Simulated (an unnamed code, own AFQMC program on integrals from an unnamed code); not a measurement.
# GeH₄+ (quartet): AFQMC on the coupled-cluster ladder, 6-31G, part 2 of 2

unnamed code, Gaussian basis, and an in-house AFQMC program on its integrals; all values are calculated; 6-31G, frozen cores. The steps go on from the part before.

## 12. CCSDT(Q) on UHF

Input file in.yaml:

```yaml
crystal:
  periodic: [false, false, false]
  atoms:
    - {symbol: Ge, position_ang: [0.000000, 0.000000, 0.000000]}
    - {symbol: H, position_ang: [0.561303, 1.033925, 1.032591]}
    - {symbol: H, position_ang: [-0.569863, -1.029690, 1.032135]}
    - {symbol: H, position_ang: [-0.559224, 1.030817, -1.036818]}
    - {symbol: H, position_ang: [0.567783, -1.035053, -1.027908]}
basis:
  gaussian: {orbitals: 6-31G}
total_charge: 1
magnetization: {spin_polarized: true, initial_magnetization: 3}
correlation: {method: ccsdt_q, electrons: outside_noble_gas}
```

Launch:

```
dft run in.yaml --threads 1 --pin off --events-out ev --progress --plain --max-ram 1843MiB
```

What it wrote:

```text
Functional definition: HF
  name "HF"
  cite "Fock, Z. Phys. 61, 126 (1930) doi:10.1007/BF01340294"
  parent pbe
  exchange = exact_x
  correlation = 0
664 factors; integrals over basis functions are off by at most 7.9e-8 eV
mean field evaluation 1: about -56507.9025 eV, gradient 8.7e0 eV
mean field evaluation 2: about -56507.9546 eV, gradient 8.7e0 eV
mean field evaluation 4: about -56509.1056 eV, gradient 1.7e0 eV
mean field evaluation 8: about -56509.3205 eV, gradient 2.9e-1 eV
mean field evaluation 16: about -56508.7917 eV, gradient 3.5e0 eV
mean field evaluation 32: about -56505.4799 eV, gradient 1.1e1 eV
mean field evaluation 64: about -56506.6152 eV, gradient 5.3e-1 eV
mean field evaluation 96: about -56508.1910 eV, gradient 3.4e0 eV
mean field -56509.32571723 eV, -2076.6794167115 hartree, gradient 1.1e-6 eV, S^2 3.752191; 3 other end points of the search recorded, 0 dependent functions left out
determinant -56509.32571723 eV, -2076.6794167115 hartree, with singles and doubles -56510.97493618 eV, -2076.7400243901 hartree
determinant -56506.61427993 eV, -2076.5797732288 hartree, with singles and doubles -56508.67560321 eV, -2076.6555254620 hartree
14 core orbitals not correlated: weight in the atoms' cores, before any rotation towards them, 0.997 or more for the frozen orbitals, at most 0.002 for the correlated occupied ones
reference -56509.32571723 eV, -2076.6794167115 hartree; 5, 2 occupied and 18, 21 virtual orbitals, 664 factors
second order -1.11913223 eV of doubles, -0.00000000 eV of singles
cycle   1  -1.42856626 eV  change   -3.1e-1 eV  update   5.6e-2
cycle   2  -1.65654697 eV  change   -2.3e-1 eV  update   3.1e-2
cycle   3  -1.68743106 eV  change   -3.1e-2 eV  update   1.4e-2
cycle   4  -1.70036685 eV  change   -1.3e-2 eV  update   7.1e-3
cycle   5  -1.70244601 eV  change   -2.1e-3 eV  update   4.2e-3
cycle   6  -1.70317709 eV  change   -7.3e-4 eV  update   2.3e-3
cycle   7  -1.70464697 eV  change   -1.5e-3 eV  update   8.9e-4
cycle   8  -1.70411139 eV  change    5.4e-4 eV  update   3.2e-4
cycle   9  -1.70414647 eV  change   -3.5e-5 eV  update   1.1e-4
cycle  10  -1.70418797 eV  change   -4.1e-5 eV  update   4.1e-5
cycle  11  -1.70419427 eV  change   -6.3e-6 eV  update   1.7e-5
cycle  12  -1.70418331 eV  change    1.1e-5 eV  update   5.9e-6
cycle  13  -1.70418298 eV  change    3.3e-7 eV  update   2.3e-6
cycle  14  -1.70418509 eV  change   -2.1e-6 eV  update   1.0e-6
cycle  15  -1.70418492 eV  change    1.7e-7 eV  update   3.7e-7
perturbative correction -0.00086485 eV, -0.0000317827 hartree
Total energy: -56511.03076700 eV, -2076.7420761348 hartree
```

Run time: 3.9 s. Hardware: 1 thread of Arm Neoverse V1, shared host.

From the report: ⟨S²⟩ of the determinant 3.752 (pure quartet: 3.75); correlation -1.7050 eV; T1 0.026; largest double amplitude 0.09.

## 13. Phaseless AFQMC, CISD trial on UHF

It reads the integrals that the CCSD(T) run on this determinant wrote.

Launch:

```
afqmc ham --method phaseless --trial cisd --walkers 110 --populations 1 --least-time 40 --time-step 0.005 --steps-per-block 50 --equilibration-blocks 28 --max-blocks 300 --target-error 0.00032 --factor-cut 1e-05 --start spin_pure --seed 3246 --release-times 0.24,0.51,0.99,1.62,2.4 --release-step 0.03 --release-every 4 --taylor-order 6
```

What it wrote:

```text
orbitals 23  electrons 5 2  factors 197 of 378
reference energy -2076.67939668 Eh
CCSD correlation -0.06115340 Eh in 12 cycles, weight of the determinant in the CISD state 0.9347
energy of the start -2076.740538 Eh
 block  time / (1/Eh)  mean weight  energy / Eh
     1     0.250  1.0004  -2076.740384
     2     0.500  1.0000  -2076.740494
     3     0.750  0.9998  -2076.740654
     4     1.000  1.0002  -2076.740949
     5     1.250  0.9997  -2076.741458
     6     1.500  0.9995  -2076.741424
     7     1.750  1.0000  -2076.741466
     8     2.000  0.9996  -2076.741546
     9     2.250  1.0003  -2076.741331
    10     2.500  1.0005  -2076.741314
    13     3.250  0.9999  -2076.742284
    17     4.250  0.9999  -2076.742149
    21     5.250  1.0014  -2076.741814
    25     6.250  1.0004  -2076.742264
    29     7.250  1.0014  -2076.742348
    33     8.250  0.9995  -2076.741771
    37     9.250  1.0000  -2076.742000
    41    10.250  0.9993  -2076.742216
    45    11.250  0.9991  -2076.741494
    49    12.250  0.9999  -2076.741621
    53    13.250  0.9995  -2076.741249
    57    14.250  1.0003  -2076.742017
    61    15.250  1.0007  -2076.742999
    65    16.250  1.0003  -2076.742169
    69    17.250  1.0000  -2076.741763
    73    18.250  1.0001  -2076.741964
    77    19.250  0.9989  -2076.741684
    81    20.250  1.0003  -2076.741337
    85    21.250  1.0004  -2076.741688
    89    22.250  1.0003  -2076.741686
    93    23.250  0.9993  -2076.742067
    97    24.250  1.0002  -2076.741508
   101    25.250  1.0006  -2076.741118
   105    26.250  1.0001  -2076.741718
   109    27.250  1.0004  -2076.742304
   113    28.250  0.9996  -2076.741343
   117    29.250  1.0012  -2076.741455
   121    30.250  0.9985  -2076.742523
   125    31.250  1.0000  -2076.742176
   129    32.250  1.0002  -2076.741619
   133    33.250  0.9995  -2076.742398
   137    34.250  0.9998  -2076.742190
   141    35.250  1.0003  -2076.741238
   145    36.250  1.0003  -2076.741593
   149    37.250  1.0003  -2076.741625
   153    38.250  1.0004  -2076.741618
   157    39.250  0.9985  -2076.740810
   161    40.250  0.9955  -2076.740487
   165    41.250  1.0002  -2076.741442
   169    42.250  0.9987  -2076.740399
   173    43.250  1.0000  -2076.740984
   177    44.250  0.9999  -2076.741469
   181    45.250  1.0001  -2076.741726
   185    46.250  1.0006  -2076.740481
blocks merged  error / Eh  count
     1  0.000042  160
     2  0.000049  80
     4  0.000062  40
     8  0.000072  20
    16  0.000092  10
released: time / (1/Eh)  energy / Eh  error  mean overlap
  0.24  -2076.741755  0.000084  0.9940
  0.51  -2076.741800  0.000075  0.9943
  0.99  -2076.741916  0.000067  0.9864
  1.62  -2076.741957  0.000073  0.9986
  2.40  -2076.742102  0.000100  1.0062
energy -2076.741634 +/- 0.000072 Eh
```

Hardware: 1 thread of Arm Neoverse V1, shared host.

Energy -56511.0187 ± 0.0020 eV. The run doesn't count as converged. Caveats: constraint bias not in the error; halves of the run differ. The error still grows with block length (0.0017 to 0.0025 eV), so the bar may be too small.

## 14. Phaseless AFQMC, single-determinant trial on UHF

It reads the integrals that the CCSD(T) run on this determinant wrote.

Launch:

```
afqmc ham --method phaseless --trial hf --walkers 220 --populations 1 --least-time 40 --time-step 0.005 --steps-per-block 20 --equilibration-blocks 112 --max-blocks 600 --target-error 0.0009600000000000001 --factor-cut 1e-05 --start spin_pure --seed 5798 --taylor-order 6
```

What it wrote:

```text
orbitals 23  electrons 5 2  factors 197 of 378
reference energy -2076.67939668 Eh
CCSD correlation -0.06115340 Eh in 12 cycles, weight of the determinant in the CISD state 0.9347
energy of the start -2076.679422 Eh
 block  time / (1/Eh)  mean weight  energy / Eh
     1     0.100  1.0002  -2076.687415
     2     0.200  1.0008  -2076.694448
     3     0.300  1.0001  -2076.700514
     4     0.400  1.0001  -2076.705366
     5     0.500  1.0004  -2076.710005
     6     0.600  1.0005  -2076.713801
     7     0.700  1.0003  -2076.714038
     8     0.800  1.0002  -2076.715989
     9     0.900  0.9996  -2076.716864
    10     1.000  1.0002  -2076.719853
    13     1.300  0.9999  -2076.724194
    25     2.500  0.9997  -2076.732131
    37     3.700  1.0002  -2076.735924
    49     4.900  0.9996  -2076.745385
    61     6.100  1.0001  -2076.744114
    73     7.300  1.0002  -2076.748061
    85     8.500  1.0001  -2076.744171
    97     9.700  0.9996  -2076.746327
   109    10.900  1.0001  -2076.741571
   121    12.100  0.9995  -2076.741397
   133    13.300  0.9994  -2076.738796
   145    14.500  1.0002  -2076.731610
   157    15.700  1.0006  -2076.739439
   169    16.900  0.9998  -2076.743498
   181    18.100  1.0003  -2076.735139
   193    19.300  1.0001  -2076.739919
   205    20.500  1.0000  -2076.743372
   217    21.700  1.0016  -2076.743517
   229    22.900  0.9999  -2076.743225
   241    24.100  0.9994  -2076.737349
   253    25.300  1.0002  -2076.741439
   265    26.500  1.0002  -2076.736309
   277    27.700  0.9992  -2076.735489
   289    28.900  1.0004  -2076.733735
   301    30.100  0.9998  -2076.735748
   313    31.300  1.0000  -2076.734761
   325    32.500  1.0000  -2076.735931
   337    33.700  1.0004  -2076.735215
   349    34.900  0.9991  -2076.742048
   361    36.100  1.0002  -2076.738927
   373    37.300  0.9996  -2076.739397
   385    38.500  1.0011  -2076.735113
   397    39.700  1.0005  -2076.731540
   409    40.900  1.0005  -2076.733404
   421    42.100  0.9998  -2076.734990
   433    43.300  1.0004  -2076.734690
   445    44.500  0.9997  -2076.745052
   457    45.700  1.0001  -2076.737862
   469    46.900  1.0000  -2076.733312
   481    48.100  1.0000  -2076.743109
   493    49.300  1.0005  -2076.729428
   505    50.500  0.9994  -2076.735772
blocks merged  error / Eh  count
     1  0.000214  400
     2  0.000290  200
     4  0.000384  100
     8  0.000507  50
    16  0.000616  25
    32  0.000814  12
energy -2076.738065 +/- 0.000616 Eh
```

Energy -56510.9216 ± 0.0168 eV. Caveats: constraint bias not in the error. The error still grows with block length (0.0138 to 0.0222 eV), so the bar may be too small.

## 15. Free-projection AFQMC, CISD trial on UHF

It reads the integrals that the CCSD(T) run on this determinant wrote.

Launch:

```
afqmc ham --method free --trial cisd --walkers 110 --time-step 0.03 --max-blocks 80 --target-error 0.00032 --factor-cut 1e-05 --seed 833 --times 0,0.3,0.6,1.2,1.8,2.4,3.6,4.8,6 --taylor-order 8
```

What it wrote:

```text
orbitals 23  electrons 5 2  factors 197 of 378
reference energy -2076.67939668 Eh
CCSD correlation -0.06115340 Eh in 12 cycles, weight of the determinant in the CISD state 0.9347
repeat  energy at the last time / Eh  error
    10  -2076.742047  0.000169
    20  -2076.742035  0.000100
    30  -2076.742008  0.000084
time / (1/Eh)  energy / Eh  error  mean overlap
  0.00  -2076.740551  0.000025  1.0695
  0.30  -2076.741159  0.000038  1.0697
  0.60  -2076.741465  0.000037  1.0691
  1.20  -2076.741774  0.000052  1.0768
  1.80  -2076.741898  0.000053  1.0788
  2.40  -2076.741982  0.000042  1.0776
  3.60  -2076.742051  0.000060  1.0848
  4.80  -2076.742103  0.000057  1.0713
  6.00  -2076.742006  0.000082  1.0846
energy -2076.742006 +/- 0.000082 Eh
```

Energy -56511.0289 ± 0.0022 eV. Caveats: remainder of the start not in the error.

## 16. Phaseless AFQMC, CISD trial on UHF (settings varied)

It reads the integrals that the CCSD(T) run on this determinant wrote.

Launch:

```
afqmc ham --method phaseless --trial cisd --walkers 40 --populations 1 --least-time 40 --time-step 0.005 --steps-per-block 5 --equilibration-blocks 400 --max-blocks 2400 --target-error 0.00064 --factor-cut 0.001 --start determinant --seed 9560 --taylor-order 8
```

What it wrote:

```text
orbitals 23  electrons 5 2  factors 113 of 378
reference energy -2076.67939668 Eh
CCSD correlation -0.06114414 Eh in 12 cycles, weight of the determinant in the CISD state 0.9347
energy of the start -2076.740541 Eh
 block  time / (1/Eh)  mean weight  energy / Eh
     1     0.025  0.9999  -2076.740503
     2     0.050  1.0015  -2076.740478
     3     0.075  1.0006  -2076.740461
     4     0.100  0.9993  -2076.740435
     5     0.125  0.9994  -2076.740411
     6     0.150  1.0004  -2076.740394
     7     0.175  1.0003  -2076.740375
     8     0.200  1.0008  -2076.740387
     9     0.225  0.9999  -2076.740406
    10     0.250  1.0003  -2076.740382
    51     1.275  0.9996  -2076.740688
   101     2.525  1.0007  -2076.741527
   151     3.775  1.0001  -2076.741308
   201     5.025  1.0000  -2076.741995
   251     6.275  0.9976  -2076.741630
   301     7.525  1.0004  -2076.742232
   351     8.775  1.0003  -2076.742292
   401    10.025  0.9979  -2076.741981
   451    11.275  1.0001  -2076.742475
   501    12.525  1.0004  -2076.741920
   551    13.775  0.9992  -2076.741371
   601    15.025  1.0009  -2076.741569
   651    16.275  0.9989  -2076.741757
   701    17.525  1.0006  -2076.741389
   751    18.775  0.9998  -2076.742049
   801    20.025  1.0011  -2076.742438
   851    21.275  1.0000  -2076.740828
   901    22.525  0.9997  -2076.741055
   951    23.775  1.0006  -2076.741294
  1001    25.025  1.0003  -2076.740261
  1051    26.275  0.9976  -2076.741511
  1101    27.525  1.0008  -2076.741242
  1151    28.775  1.0006  -2076.741694
  1201    30.025  0.9997  -2076.742946
  1251    31.275  0.9996  -2076.742934
  1301    32.525  0.9989  -2076.742278
  1351    33.775  0.9996  -2076.741784
  1401    35.025  1.0007  -2076.741920
  1451    36.275  0.9990  -2076.742905
  1501    37.525  1.0005  -2076.742506
  1551    38.775  0.9999  -2076.742616
  1601    40.025  1.0010  -2076.741337
  1651    41.275  1.0003  -2076.741759
  1701    42.525  0.9989  -2076.741389
  1751    43.775  1.0013  -2076.741728
  1801    45.025  1.0000  -2076.740291
  1851    46.275  1.0006  -2076.739531
  1901    47.525  1.0005  -2076.742444
  1951    48.775  1.0002  -2076.742741
blocks merged  error / Eh  count
     1  0.000023  1600
     2  0.000032  800
     4  0.000044  400
     8  0.000058  200
    16  0.000076  100
    32  0.000088  50
    64  0.000110  25
   128  0.000143  12
energy -2076.741779 +/- 0.000110 Eh
```

Energy -56511.0227 ± 0.0030 eV. Caveats: constraint bias not in the error. The error still grows with block length (0.0024 to 0.0039 eV), so the bar may be too small.

## 17. AFQMC on the ladder

The full CI on restricted orbitals is not used as the yardstick for these unrestricted rows.

On the UHF determinant, counted from CCSD(T) (a yardstick, not exact):

```
                                                             level  energy (eV)  from CCSD(T) (kJ/mol)  statistical error (kJ/mol)
                                                                HF  -56509.3252                 +163.2                                     
                                                               MP2  -56510.4443                  +55.2                                     
                                                              CCSD  -56510.9892                   +2.6                                     
                                                           CCSD(T)  -56511.0163                    0.0                                     
Phaseless AFQMC, single-determinant trial, step 0.005, 220 walkers  -56510.9216                   +9.1                         1.6
         Free-projection AFQMC, CISD trial, step 0.03, 110 walkers  -56511.0289                   -1.2                         0.2
               Phaseless AFQMC, CISD trial, step 0.005, 40 walkers  -56511.0227                   -0.6                         0.3
```

The functionals' totals stand on their own zeros and serve differences with other points: PBE -56545.936 eV; r2SCAN -56554.168 eV; PBE0 -56547.487 eV; B3LYP -56556.035 eV; wB97M-V -56550.773 eV; B2PLYP -56542.661 eV.

## 18. Summary of results

What follows sums up all 2 parts.

| quantity | value |
| --- | --- |
| Phaseless AFQMC, single-determinant trial on UHF from CCSD(T) | +9.1 ± 1.6 kJ/mol |
| Free-projection AFQMC, CISD trial on UHF from CCSD(T) | -1.2 ± 0.2 kJ/mol |

**Reading.** Free projection has no constraint; at the last time it gives -1.2 ± 0.2 kJ/mol, and from a start that isn't spin pure other spins can mix in. Error bars are statistical and leave out the constraint, the time step and what remains of the start.
